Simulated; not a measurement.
# C₂H₆BBrS: a spread of methods and bases

Aim: run C₂H₆BBrS under a spread of inputs, and see what each costs and gives.

Program: an electronic-structure code, Gaussian basis. Level of theory: the settings change from run to run. These are calculated values, not measurements.

## (1) The molecule

The geometry comes from an earlier relaxation with PBE0-D4 in a triple-zeta def2 set; it is a stationary point, not always the lowest conformer.

SMILES `CCB(S)Br`, 11 atoms, charge 0, spin multiplicity 1.

Atoms are counted from 1 here; the program's logs count them from 0.

Bond lengths: C1–C2 1.527 Å, C1–H6 1.092 Å, C1–H7 1.091 Å, C1–H8 1.092 Å, C2–B3 1.563 Å, C2–H9 1.100 Å, C2–H10 1.095 Å, B3–S4 1.786 Å, B3–Br5 1.930 Å, S4–H11 1.345 Å. Angles: C2–C1–H6 111.0°, C2–C1–H7 111.2°, C2–C1–H8 111.2°, H6–C1–H7 108.0°, H6–C1–H8 107.8°, H7–C1–H8 107.5°, C1–C2–B3 116.1°, C1–C2–H9 109.1°, C1–C2–H10 110.3°, B3–C2–H9 105.4°, B3–C2–H10 110.0°, H9–C2–H10 105.4°, C2–B3–S4 125.3°, C2–B3–Br5 120.3°, S4–B3–Br5 114.3°, B3–S4–H11 96.8°.

Coordinates:

```mol
C2H6BBrS
  3D, bonds by distance, orders not assigned

 11 10  0  0  0  0  0  0  0  0999 V2000
   -0.6616    1.2852    0.3487 C   0  0
    0.0710   -0.0409    0.5363 C   0  0
    0.6667   -0.6856   -0.7568 B   0  0
    0.6575   -2.4296   -1.1400 S   0  0
    1.5544    0.4113   -2.0730 Br  0  0
   -1.0051    1.6811    1.3066 H   0  0
   -0.0136    2.0320   -0.1127 H   0  0
   -1.5357    1.1662   -0.2956 H   0  0
    0.9286    0.1139    1.2081 H   0  0
   -0.5741   -0.7612    1.0499 H   0  0
   -0.0229   -2.8293   -0.0508 H   0  0
  1  2  8  0
  2  3  8  0
  3  4  8  0
  3  5  8  0
  1  6  8  0
  1  7  8  0
  1  8  8  0
  2  9  8  0
  2 10  8  0
  4 11  8  0
M  END
```

## (2) wB97X/def2-TZVPD

This run has charge -1, multiplicity 2, the search for lower states set to light.

in.yaml

```yaml
crystal:
  periodic: [false, false, false]
  atoms:
    - {symbol: C, position_ang: [-0.661620, 1.285151, 0.348689]}
    - {symbol: C, position_ang: [0.071039, -0.040877, 0.536341]}
    - {symbol: B, position_ang: [0.666654, -0.685642, -0.756771]}
    - {symbol: S, position_ang: [0.657499, -2.429609, -1.139988]}
    - {symbol: Br, position_ang: [1.554439, 0.411295, -2.073041]}
    - {symbol: H, position_ang: [-1.005054, 1.681097, 1.306646]}
    - {symbol: H, position_ang: [-0.013553, 2.031970, -0.112703]}
    - {symbol: H, position_ang: [-1.535747, 1.166205, -0.295569]}
    - {symbol: H, position_ang: [0.928644, 0.113943, 1.208112]}
    - {symbol: H, position_ang: [-0.574064, -0.761218, 1.049932]}
    - {symbol: H, position_ang: [-0.022938, -2.829315, -0.050846]}
basis:
  gaussian: {orbitals: def2-TZVPD}
total_charge: -1
magnetization: {spin_polarized: true, initial_magnetization: 1}
hamiltonian: {xc: {name: wB97X}}
scf: {lower_state_search: light}
output: {forces: true}
```

Command:

```sh
> dft run in.yaml --threads 4 --pin off --events-out ev --progress --plain --max-ram 10444MiB
```

Output (excerpt; [...] marks lines left out):

```text
Functional definition: wB97X
  name "wB97X"
  cite "Chai & Head-Gordon, J. Chem. Phys. 128, 084106 (2008) doi:10.1063/1.2834918"
  cite "Becke, J. Chem. Phys. 107, 8554 (1997) doi:10.1063/1.475007"
[...]
  # The coefficients of nought are those of the uniform gas.
[...]
      + exact_x_lr(omega)
[...]
      + integral(e_c_pw_opposite_spin*poly(b97_u_opposite, 1, cos1, cos2, cos3, cos4))
1564 factors; their error is unknown
496 factors; integrals over basis functions are off by at most 3.3e-5 eV
[...]
mean field -83732.86871308 eV, -3077.1261690287 hartree, gradient 1.3e-6 eV, S^2 0.757118; 4 other end points of the search recorded, 0 dependent functions left out
[...]
reference -83732.86869375 eV, -3077.1261683183 hartree; 38, 37 occupied and 230, 231 virtual orbitals, 1564 factors
Total energy: -83732.86869375 eV, -3077.1261683183 hartree
Atom 0 at    -0.661620     1.285151     0.348689 Å, force    -0.068064    -0.072362     0.209236 eV/Å
Atom 1 at     0.071039    -0.040877     0.536341 Å, force     0.373385     0.084568     0.136807 eV/Å
Atom 2 at     0.666654    -0.685642    -0.756771 Å, force    -0.925106     0.570964     0.062954 eV/Å
Atom 3 at     0.657499    -2.429609    -1.139988 Å, force    -0.014313    -1.674708    -0.069325 eV/Å
Atom 4 at     1.554439     0.411295    -2.073041 Å, force     0.718771     0.693142    -0.750582 eV/Å
Atom 5 at    -1.005054     1.681097     1.306646 Å, force    -0.069569     0.176607     0.159154 eV/Å
Atom 6 at    -0.013553     2.031970    -0.112703 Å, force     0.028571    -0.007851    -0.039191 eV/Å
Atom 7 at    -1.535747     1.166205    -0.295569 Å, force    -0.013965    -0.045920    -0.086959 eV/Å
Atom 8 at     0.928644     0.113943     1.208112 Å, force    -0.034261     0.312044     0.538325 eV/Å
Atom 9 at    -0.574064    -0.761218     1.049932 Å, force    -0.085095     0.001059     0.001890 eV/Å
Atom 10 at    -0.022938    -2.829315    -0.050846 Å, force     0.089647    -0.037541    -0.162310 eV/Å
Dipole moment:    -0.124200     0.397558     0.090392 e Å
```

It took 1.8 min on 4 threads of Arm Neoverse V1, shared host; peak memory 2.2 GiB.

Largest force 1.676 eV/Å, ⟨S²⟩ 0.757.

## (3) wPBEh/def2-TZVPP

Set apart from the defaults: atoms shaken by 0.03 Å, high accuracy.

in.yaml

```yaml
crystal:
  periodic: [false, false, false]
  atoms:
    - {symbol: C, position_ang: [-0.636026, 1.282233, 0.332562]}
    - {symbol: C, position_ang: [0.078745, -0.031744, 0.563722]}
    - {symbol: B, position_ang: [0.617793, -0.684051, -0.760584]}
    - {symbol: S, position_ang: [0.667294, -2.448900, -1.158145]}
    - {symbol: Br, position_ang: [1.549998, 0.380848, -2.053436]}
    - {symbol: H, position_ang: [-0.993049, 1.674659, 1.302949]}
    - {symbol: H, position_ang: [0.003287, 2.051655, -0.054543]}
    - {symbol: H, position_ang: [-1.577123, 1.177305, -0.264065]}
    - {symbol: H, position_ang: [0.939857, 0.084524, 1.181063]}
    - {symbol: H, position_ang: [-0.583038, -0.728167, 1.099909]}
    - {symbol: H, position_ang: [0.004110, -2.872300, -0.085402]}
basis:
  gaussian: {orbitals: def2-TZVPP}
hamiltonian: {xc: {name: wPBEh}}
accuracy: high
output: {forces: true}
```

Same command.

Output (excerpt; [...] marks lines left out):

```text
Functional definition: wPBEh
  name "wPBEh"
  cite "Heyd, Scuseria & Ernzerhof, J. Chem. Phys. 118, 8207 (2003) doi:10.1063/1.1564060"
  cite "Krukau, Vydrov, Izmaylov & Scuseria, J. Chem. Phys. 125, 224106 (2006) doi:10.1063/1.2404663"
  cite "Heyd & Scuseria, J. Chem. Phys. 120, 7274 (2004) doi:10.1063/1.1668634"
  cite "Ernzerhof & Perdew, J. Chem. Phys. 109, 3313 (1998) doi:10.1063/1.476928"
  cite "Perdew, Burke & Ernzerhof, Phys. Rev. Lett. 77, 3865 (1996) doi:10.1103/PhysRevLett.77.3865"
  parent pbe
[...]
4591 factors; integrals over basis functions are off by at most 2.7e-8 eV
125 factors; integrals over basis functions are off by at most 1.6e-9 eV
[...]
mean field -83718.08829696 eV, -3076.5829987549 hartree, gradient 7.8e-8 eV, S^2 0.000000; 0 other end points of the search recorded, 0 dependent functions left out
[...]
Atom 1 at     0.078745    -0.031744     0.563722 Å, force    -1.005660    -0.745766    -1.155137 eV/Å
Atom 2 at     0.617793    -0.684051    -0.760584 Å, force     0.277412    -0.686661     0.257484 eV/Å
Atom 3 at     0.667294    -2.448900    -1.158145 Å, force     0.006586     0.520784    -0.131084 eV/Å
Atom 4 at     1.549998     0.380848    -2.053436 Å, force     0.050865     0.251003    -0.227238 eV/Å
Atom 5 at    -0.993049     1.674659     1.302949 Å, force     0.136193    -0.108808    -0.240690 eV/Å
Atom 6 at     0.003287     2.051655    -0.054543 Å, force     0.266116     0.271976    -0.581423 eV/Å
Atom 7 at    -1.577123     1.177305    -0.264065 Å, force     0.974089     0.043828     0.124420 eV/Å
Atom 8 at     0.939857     0.084524     1.181063 Å, force     0.834648     0.308646     0.682002 eV/Å
Atom 9 at    -0.583038    -0.728167     1.099909 Å, force     0.148792     0.076441    -0.134150 eV/Å
Atom 10 at     0.004110    -2.872300    -0.085402 Å, force    -0.202541    -0.142442     0.302653 eV/Å
Dipole moment:    -0.219813    -0.052415     0.394148 e Å
```

Wall time 30 s (4 threads of Arm Neoverse V1, shared host); peak memory 2.2 GiB.

Largest force 1.863 eV/Å, dipole 2.18 D.

## (4) wB97X/6-31G

Set apart from the defaults: relativity set to scalar.

in.yaml

```yaml
crystal:
  periodic: [false, false, false]
  atoms:
    - {symbol: C, position_ang: [-0.661620, 1.285151, 0.348689]}
    - {symbol: C, position_ang: [0.071039, -0.040877, 0.536341]}
    - {symbol: B, position_ang: [0.666654, -0.685642, -0.756771]}
    - {symbol: S, position_ang: [0.657499, -2.429609, -1.139988]}
    - {symbol: Br, position_ang: [1.554439, 0.411295, -2.073041]}
    - {symbol: H, position_ang: [-1.005054, 1.681097, 1.306646]}
    - {symbol: H, position_ang: [-0.013553, 2.031970, -0.112703]}
    - {symbol: H, position_ang: [-1.535747, 1.166205, -0.295569]}
    - {symbol: H, position_ang: [0.928644, 0.113943, 1.208112]}
    - {symbol: H, position_ang: [-0.574064, -0.761218, 1.049932]}
    - {symbol: H, position_ang: [-0.022938, -2.829315, -0.050846]}
basis:
  gaussian: {orbitals: 6-31G}
hamiltonian: {xc: {name: wB97X}, pseudopotentials: {relativity: scalar}}
```

The command is unchanged.

Output (excerpt; [...] marks lines left out):

```text
Functional definition: wB97X
  name "wB97X"
  cite "Chai & Head-Gordon, J. Chem. Phys. 128, 084106 (2008) doi:10.1063/1.2834918"
  cite "Becke, J. Chem. Phys. 107, 8554 (1997) doi:10.1063/1.475007"
[...]
  # The coefficients of nought are those of the uniform gas.
[...]
      + exact_x_lr(omega)
[...]
      + integral(e_c_pw_opposite_spin*poly(b97_u_opposite, 1, cos1, cos2, cos3, cos4))
974 factors; integrals over basis functions are off by at most 2.5e-4 eV
294 factors; integrals over basis functions are off by at most 4.6e-6 eV
[...]
mean field -84428.91390330 eV, -3102.7053579729 hartree, gradient 2.1e-5 eV, S^2 0.000000; 0 other end points of the search recorded, 0 dependent functions left out
reference -84428.91387654 eV, -3102.7053569896 hartree; 37, 37 occupied and 44, 44 virtual orbitals, 974 factors
Total energy: -84428.91387654 eV, -3102.7053569896 hartree
Relativity: scalar
```

Run time: 3 s. Hardware: 4 threads of Arm Neoverse V1, shared host; peak memory 0.26 GiB.

## (5) B3LYP5/def2-SVPD

Set apart from the defaults: high accuracy.

Changes to in.yaml since step 4:

```diff
@@ -15,3 +15,4 @@
 basis:
-  gaussian: {orbitals: 6-31G}
-hamiltonian: {xc: {name: wB97X}, pseudopotentials: {relativity: scalar}}
+  gaussian: {orbitals: def2-SVPD}
+hamiltonian: {xc: {name: B3LYP5}}
+accuracy: high
```

Same command.

Output (excerpt; [...] marks lines left out):

```text
Functional definition: B3LYP5
  name "B3LYP5"
  cite "Stephens, Devlin, Chabalowski & Frisch, J. Phys. Chem. 98, 11623 (1994) doi:10.1021/j100096a001"
  cite "Becke, Phys. Rev. A 38, 3098 (1988) doi:10.1103/PhysRevA.38.3098"
  cite "Lee, Yang & Parr, Phys. Rev. B 37, 785 (1988) doi:10.1103/PhysRevB.37.785"
  cite "Vosko, Wilk & Nusair, Can. J. Phys. 58, 1200 (1980) doi:10.1139/p80-159"
[...]
3413 factors; integrals over basis functions are off by at most 4.6e-9 eV
[...]
mean field -83712.14907586 eV, -3076.3647364054 hartree, gradient 2.7e-8 eV, S^2 0.000000; 0 other end points of the search recorded, 0 dependent functions left out
reference -83712.14911894 eV, -3076.3647379886 hartree; 37, 37 occupied and 139, 139 virtual orbitals, 3413 factors
Total energy: -83712.14911894 eV, -3076.3647379886 hartree
```

It took 10 s on 4 threads of Arm Neoverse V1, shared host; peak memory 1 GiB.

## (6) CAM-B3LYP/STO-3G

Set apart from the defaults: D3(BJ) with three-body dispersion.

Changes to in.yaml since step 5:

```diff
@@ -15,4 +15,4 @@
 basis:
-  gaussian: {orbitals: def2-SVPD}
-hamiltonian: {xc: {name: B3LYP5}}
-accuracy: high
+  gaussian: {orbitals: STO-3G}
+hamiltonian: {xc: {name: CAM-B3LYP}, dispersion: d3bjatm}
+output: {forces: true}
```

Launched as before.

Output (excerpt; [...] marks lines left out):

```text
Functional definition: CAM-B3LYP
  name "CAM-B3LYP"
  cite "Yanai, Tew & Handy, Chem. Phys. Lett. 393, 51 (2004) doi:10.1016/j.cplett.2004.06.011"
  cite "Iikura, Tsuneda, Yanai & Hirao, J. Chem. Phys. 115, 3540 (2001) doi:10.1063/1.1383587"
  cite "Becke, Phys. Rev. A 38, 3098 (1988) doi:10.1103/PhysRevA.38.3098"
  cite "Lee, Yang & Parr, Phys. Rev. B 37, 785 (1988) doi:10.1103/PhysRevB.37.785"
  cite "Vosko, Wilk & Nusair, Can. J. Phys. 58, 1200 (1980) doi:10.1139/p80-159"
[...]
  # Exact exchange under (alpha + beta erf(omega r))/r, Becke's under what is left of 1/r.
[...]
570 factors; integrals over basis functions are off by at most 8.2e-5 eV
216 factors; integrals over basis functions are off by at most 2.7e-6 eV
[...]
mean field -82811.80974644 eV, -3043.2778763209 hartree, gradient 2.5e-5 eV, S^2 0.000000; 0 other end points of the search recorded, 0 dependent functions left out
[...]
Atom 1 at     0.071039    -0.040877     0.536341 Å, force     0.389650    -0.756974     0.420571 eV/Å
Atom 2 at     0.666654    -0.685642    -0.756771 Å, force     0.774919    -0.479291    -1.763966 eV/Å
Atom 3 at     0.657499    -2.429609    -1.139988 Å, force     0.045851     0.851012     0.118942 eV/Å
Atom 4 at     1.554439     0.411295    -2.073041 Å, force    -0.459263    -0.361539     0.722237 eV/Å
Atom 5 at    -1.005054     1.681097     1.306646 Å, force    -0.061452     0.068336     0.216157 eV/Å
Atom 6 at    -0.013553     2.031970    -0.112703 Å, force     0.205079     0.118359    -0.119176 eV/Å
Atom 7 at    -1.535747     1.166205    -0.295569 Å, force    -0.170598    -0.058302    -0.115419 eV/Å
Atom 8 at     0.928644     0.113943     1.208112 Å, force     0.035631     0.146254     0.191473 eV/Å
Atom 9 at    -0.574064    -0.761218     1.049932 Å, force    -0.208767    -0.014576     0.137027 eV/Å
Atom 10 at    -0.022938    -2.829315    -0.050846 Å, force    -0.169003    -0.076094     0.282091 eV/Å
Dipole moment:    -0.200255    -0.229790     0.339141 e Å
```

It took 0.9 s on 4 threads of Arm Neoverse V1, shared host.

Largest force 1.985 eV/Å, dipole 2.19 D.

[end of part 1 of 2]
